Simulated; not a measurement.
# Ni3Ge: a line through an energy map, part 2 of 2

How does the energy of Ni3Ge (Pm-3m, No. 221; 4 atoms in the cell) vary with total spin moment of the cell, held fixed, at volume per atom = 11.89 Å³?

DFT LDA, scalar-relativistic, plane waves, PAW. The steps go on from the part before.

**8. Grid point (11.89 Å³, 1.875 μB)**

Input file input.yaml:

```yaml
crystal:
  lattice:
    - [3.6230008795, 0.0, 0.0]
    - [0.0, 3.6230008795, 0.0]
    - [0.0, 0.0, 3.6230008795]
  atoms:
    - { symbol: Ni, position: [0.5, 0.0, 0.5], spin: 0.625 }
    - { symbol: Ni, position: [0.0, 0.5, 0.5], spin: 0.625 }
    - { symbol: Ni, position: [0.5, 0.5, 0.0], spin: 0.625 }
    - { symbol: Ge, position: [0.0, 0.0, 0.0] }
basis:
  ecutwfc: 520.0
kpoints:
  mp_grid: { grid: [12, 12, 12] }
hamiltonian:
  xc: lda
  pseudopotentials: { kind: paw }
scf:
  occupations: { method: gaussian, width: 0.15 }
  lower_state_search: "off"
output:
  forces: true
  stress: true
  eigenvalues: true
  populations: true
magnetization:
  spin_polarized: true
  initial_magnetization: 1.875
  spin_locking: { lock_magnetization: hard }
```

Launch:

```bash
dft run input.yaml --threads 4 --pin off --max-ram 8192MiB --backend cpu --events-out ev --progress --plain --runs-dir out
```

The program printed (excerpt; [...] marks lines left out):

```text
[...]
SCF converged after 11 iterations
Stability checked in part: among states of this total moment the steps that led to this state did not find it unstable. No probe was made; neither looks for a lower state of another moment (fixed_total_moment; see scf.lower_state_search)
an eigenvalue changed by more than its tolerance at an iteration that met the thresholds in force, so the SCF went on 1 time: the last check found none over its tolerance
Magnetization: 1.8750 μB (34.9375 up, 33.0625 down)
Absolute magnetization: 1.9213 μB (∫|ρ↑−ρ↓|, with the PAW one-centre terms)
Spin contamination: 0.0118 ħ² per cell (⟨S²⟩ above its minimum at these occupations)
Per-site moments (μB) at R_I (Å): [(0.6133669222582159, 1.0567625021824512), (0.6133669222582144, 1.0567625021824512), (0.6133669222582149, 1.0567625021824512), (0.0391159895304516, 1.0567625021824512)]
Free energy (F): -21536.504737 eV
[...]
E sigma→0 (E₀):  -21536.486929 eV
Entropy (-TS):   -0.035616 eV (-8.904 meV/atom)
Fermi energy:    16.729745 (↑ 17.143969, ↓ 16.315521) eV
[...]
--- Forces (eV/Å), atoms counted from 1 ---
  atom   1  Ni     0.00000000    -0.00000000    -0.00000000
  atom   2  Ni     0.00000000    -0.00000000     0.00000000
  atom   3  Ni     0.00000000    -0.00000000    -0.00000000
  atom   4  Ge     0.00000000     0.00000000     0.00000000
[...]
--- Stress (GPa, compression-positive) ---
      -17.462488      -0.000000       0.000000
       -0.000000     -17.462488       0.000000
        0.000000       0.000000     -17.462488
  P = ⅓ Tr σ = -17.4625 GPa (-174.625 kbar)
--- Band table (eV; the first three rows and the last of 168) ---
[...]
--- Löwdin populations: 4 sites ---
  site symbol       q [e]    m [muB]
     0     Ni     17.5847     0.5868
     1     Ni     17.5847     0.5868
     2     Ni     17.5847     0.5868
     3     Ge     14.6499     0.1427
  spilling = 0.008763 (of n_electrons = 68.000000)
```

Wall time 24 s (4 threads of Arm Neoverse N1, shared host); peak memory 0.6 GiB.

**9. The run at (11.89 Å³, 2.250 μB)**

input.yaml: that of step 8 with these lines changed.

```diff
@@ -6,5 +6,5 @@
   atoms:
-    - { symbol: Ni, position: [0.5, 0.0, 0.5], spin: 0.625 }
-    - { symbol: Ni, position: [0.0, 0.5, 0.5], spin: 0.625 }
-    - { symbol: Ni, position: [0.5, 0.5, 0.0], spin: 0.625 }
+    - { symbol: Ni, position: [0.5, 0.0, 0.5], spin: 0.75 }
+    - { symbol: Ni, position: [0.0, 0.5, 0.5], spin: 0.75 }
+    - { symbol: Ni, position: [0.5, 0.5, 0.0], spin: 0.75 }
     - { symbol: Ge, position: [0.0, 0.0, 0.0] }
@@ -27,3 +27,3 @@
   spin_polarized: true
-  initial_magnetization: 1.875
+  initial_magnetization: 2.25
   spin_locking: { lock_magnetization: hard }
```

Launch:

```bash
dft run input.yaml --threads 4 --pin off --max-ram 8192MiB --backend cpu --events-out ev --progress --plain --runs-dir out
```

The program printed (excerpt; [...] marks lines left out):

```text
Warning: output.stress: scf.convergence.dr2_threshold = 1e-7 eV (the SCF's general default) is looser than the 4e-10 eV advised for a printed stress (1e-10 eV for each atom of the cell: 4). What an SCF threshold leaves in a stress goes as its square root, and in the free energy as the [...]
Warning: RAYON_NUM_THREADS=4 ignored (pool sized by the plan → 4); use --threads N
[...]
[... 4 set-up lines as earlier in the session ...]
[...]
Crystal: 4 atoms, lattice volume = 47.556 Å³
Basis set: ecut = 520 eV, 1309 PW (Γ)
Bands: 43, of which v1, the nominal top of the filled ones, is band 34 counted from 1 (33 counted from 0)
[... 2 set-up lines as earlier in the session ...]
Magnetic group: BNS 221.92 (UNI 1594), of the structure as read, at distance tolerance 3.6e-5 Å
k-points: 84 of 1728
[...]
Per-site moments (μB) at R_I (Å): [(0.7179794546173798, 1.0567625021824512), (0.7179794546173796, 1.0567625021824512), (0.7179794546173784, 1.0567625021824512), (0.06644486002887087, 1.0567625021824512)]
Free energy (F): -21536.329553 eV
[...]
E sigma→0 (E₀):  -21536.307818 eV
Entropy (-TS):   -0.043469 eV (-10.867 meV/atom)
Fermi energy:    16.770823 (↑ 17.290890, ↓ 16.250755) eV
[...]
--- Forces (eV/Å), atoms counted from 1 ---
  atom   1  Ni     0.00000000    -0.00000000     0.00000000
  atom   2  Ni     0.00000000     0.00000000     0.00000000
  atom   3  Ni     0.00000000    -0.00000000    -0.00000000
  atom   4  Ge     0.00000000    -0.00000000    -0.00000000
[...]
--- Stress (GPa, compression-positive) ---
      -16.301631       0.000000       0.000000
        0.000000     -16.301631       0.000000
        0.000000       0.000000     -16.301631
  P = ⅓ Tr σ = -16.3016 GPa (-163.016 kbar)
--- Band table (eV; the first three rows and the last of 168) ---
[...]
--- Löwdin populations: 4 sites ---
  site symbol       q [e]    m [muB]
     0     Ni     17.5724     0.6832
     1     Ni     17.5724     0.6832
     2     Ni     17.5724     0.6832
     3     Ge     14.6873     0.2182
  spilling = 0.008758 (of n_electrons = 68.000000)
```

Run time: 19 s. Hardware: 4 threads of Arm Neoverse N1, shared host; peak memory 0.61 GiB.

**10. Grid point (11.89 Å³, 2.625 μB)**

input.yaml: that of step 9 with these lines changed.

```diff
@@ -6,5 +6,5 @@
   atoms:
-    - { symbol: Ni, position: [0.5, 0.0, 0.5], spin: 0.75 }
-    - { symbol: Ni, position: [0.0, 0.5, 0.5], spin: 0.75 }
-    - { symbol: Ni, position: [0.5, 0.5, 0.0], spin: 0.75 }
+    - { symbol: Ni, position: [0.5, 0.0, 0.5], spin: 0.875 }
+    - { symbol: Ni, position: [0.0, 0.5, 0.5], spin: 0.875 }
+    - { symbol: Ni, position: [0.5, 0.5, 0.0], spin: 0.875 }
     - { symbol: Ge, position: [0.0, 0.0, 0.0] }
@@ -27,3 +27,3 @@
   spin_polarized: true
-  initial_magnetization: 2.25
+  initial_magnetization: 2.625
   spin_locking: { lock_magnetization: hard }
```

Launch:

```bash
dft run input.yaml --threads 4 --pin off --max-ram 8192MiB --backend cpu --events-out ev --progress --plain --runs-dir out
```

The program printed (excerpt; [...] marks lines left out):

```text
[...]
SCF converged after 10 iterations
Stability checked in part: among states of this total moment the steps that led to this state did not find it unstable. No probe was made; neither looks for a lower state of another moment (fixed_total_moment; see scf.lower_state_search)
Magnetization: 2.6250 μB (35.3125 up, 32.6875 down)
Absolute magnetization: 2.6342 μB (∫|ρ↑−ρ↓|, with the PAW one-centre terms)
Spin contamination: 0.0118 ħ² per cell (⟨S²⟩ above its minimum at these occupations)
Per-site moments (μB) at R_I (Å): [(0.8176349985411631, 1.0567625021824512), (0.8176349985411633, 1.0567625021824512), (0.8176349985411642, 1.0567625021824512), (0.10049158058681577, 1.0567625021824512)]
Free energy (F): -21536.111118 eV
[...]
E sigma→0 (E₀):  -21536.087504 eV
Entropy (-TS):   -0.047228 eV (-11.807 meV/atom)
Fermi energy:    16.860902 (↑ 17.525058, ↓ 16.196746) eV
[...]
--- Forces (eV/Å), atoms counted from 1 ---
  atom   1  Ni     0.00000000    -0.00000000     0.00000000
  atom   2  Ni     0.00000000    -0.00000000    -0.00000000
  atom   3  Ni     0.00000000    -0.00000000    -0.00000000
  atom   4  Ge     0.00000000    -0.00000000     0.00000000
[...]
--- Stress (GPa, compression-positive) ---
      -14.881879       0.000000       0.000000
        0.000000     -14.881879       0.000000
        0.000000       0.000000     -14.881879
  P = ⅓ Tr σ = -14.8819 GPa (-148.819 kbar)
--- Band table (eV; the first three rows and the last of 168) ---
[...]
--- Löwdin populations: 4 sites ---
  site symbol       q [e]    m [muB]
     0     Ni     17.5594     0.7740
     1     Ni     17.5594     0.7740
     2     Ni     17.5594     0.7740
     3     Ge     14.7269     0.3066
  spilling = 0.008750 (of n_electrons = 68.000000)
```

Wall time 20 s (4 threads of Arm Neoverse N1, shared host); peak memory 0.61 GiB.

**11. Point (11.89 Å³, 3.000 μB)**

input.yaml: that of step 10 with these lines changed.

```diff
@@ -6,5 +6,5 @@
   atoms:
-    - { symbol: Ni, position: [0.5, 0.0, 0.5], spin: 0.875 }
-    - { symbol: Ni, position: [0.0, 0.5, 0.5], spin: 0.875 }
-    - { symbol: Ni, position: [0.5, 0.5, 0.0], spin: 0.875 }
+    - { symbol: Ni, position: [0.5, 0.0, 0.5], spin: 1.0 }
+    - { symbol: Ni, position: [0.0, 0.5, 0.5], spin: 1.0 }
+    - { symbol: Ni, position: [0.5, 0.5, 0.0], spin: 1.0 }
     - { symbol: Ge, position: [0.0, 0.0, 0.0] }
@@ -27,3 +27,3 @@
   spin_polarized: true
-  initial_magnetization: 2.625
+  initial_magnetization: 3.0
   spin_locking: { lock_magnetization: hard }
```

Launch:

```bash
dft run input.yaml --threads 4 --pin off --max-ram 8192MiB --backend cpu --events-out ev --progress --plain --runs-dir out
```

The program printed (excerpt; [...] marks lines left out):

```text
Warning: output.stress: scf.convergence.dr2_threshold = 1e-7 eV (the SCF's general default) is looser than the 4e-10 eV advised for a printed stress (1e-10 eV for each atom of the cell: 4). What an SCF threshold leaves in a stress goes as its square root, and in the free energy as the [...]
Warning: RAYON_NUM_THREADS=4 ignored (pool sized by the plan → 4); use --threads N
[...]
[... 4 set-up lines as earlier in the session ...]
[...]
Crystal: 4 atoms, lattice volume = 47.556 Å³
Basis set: ecut = 520 eV, 1309 PW (Γ)
Bands: 43, of which v1, the nominal top of the filled ones, is band 34 counted from 1 (33 counted from 0)
[... 2 set-up lines as earlier in the session ...]
Magnetic group: BNS 221.92 (UNI 1594), of the structure as read, at distance tolerance 3.6e-5 Å
k-points: 84 of 1728
[...]
Per-site moments (μB) at R_I (Å): [(0.9120783441754322, 1.0567625021824512), (0.9120783441754317, 1.0567625021824512), (0.9120783441754321, 1.0567625021824512), (0.13798322440872446, 1.0567625021824512)]
Free energy (F): -21535.833987 eV
[...]
E sigma→0 (E₀):  -21535.805841 eV
Entropy (-TS):   -0.056292 eV (-14.073 meV/atom)
Fermi energy:    16.947226 (↑ 17.752809, ↓ 16.141643) eV
[...]
--- Forces (eV/Å), atoms counted from 1 ---
  atom   1  Ni     0.00000000    -0.00000000     0.00000000
  atom   2  Ni     0.00000000     0.00000000     0.00000000
  atom   3  Ni     0.00000000    -0.00000000    -0.00000000
  atom   4  Ge     0.00000000    -0.00000000    -0.00000000
[...]
--- Stress (GPa, compression-positive) ---
      -13.373416      -0.000000      -0.000000
        0.000000     -13.373416       0.000000
        0.000000       0.000000     -13.373416
  P = ⅓ Tr σ = -13.3734 GPa (-133.734 kbar)
--- Band table (eV; the first three rows and the last of 168) ---
[...]
--- Löwdin populations: 4 sites ---
  site symbol       q [e]    m [muB]
     0     Ni     17.5449     0.8594
     1     Ni     17.5449     0.8594
     2     Ni     17.5449     0.8594
     3     Ge     14.7687     0.4053
  spilling = 0.008773 (of n_electrons = 68.000000)
```

It took 26 s on 4 threads of Arm Neoverse N1, shared host; peak memory 0.61 GiB.

**12. What came out**

The summary covers parts 1 to 2.

| total spin moment of the cell, held fixed (μB) | step | energy (meV/atom) | pressure (GPa) | absolute magnetic moment (μB per cell) |
| --- | --- | --- | --- | --- |
| 0.000 | 3 | 0 | −20.5 | 0.00 |
| 0.375 | 4 | 6 | −20.3 | 0.42 |
| 0.750 | 5 | 23 | −19.9 | 0.81 |
| 1.125 | 6 | 45 | −19.2 | 1.19 |
| 1.500 | 7 | 72 | −18.4 | 1.56 |
| 1.875 | 8 | 106 | −17.5 | 1.92 |
| 2.250 | 9 | 150 | −16.3 | 2.28 |
| 2.625 | 10 | 205 | −14.9 | 2.63 |
| 3.000 | 11 | 274 | −13.4 | 3.00 |

Energies count from the lowest point of the line.

In words: The highest point computed, at 3.000 μB, lies 274 meV/atom above the lowest. This is one cut through a surface in two coordinates; the map's lowest point lies off it. 
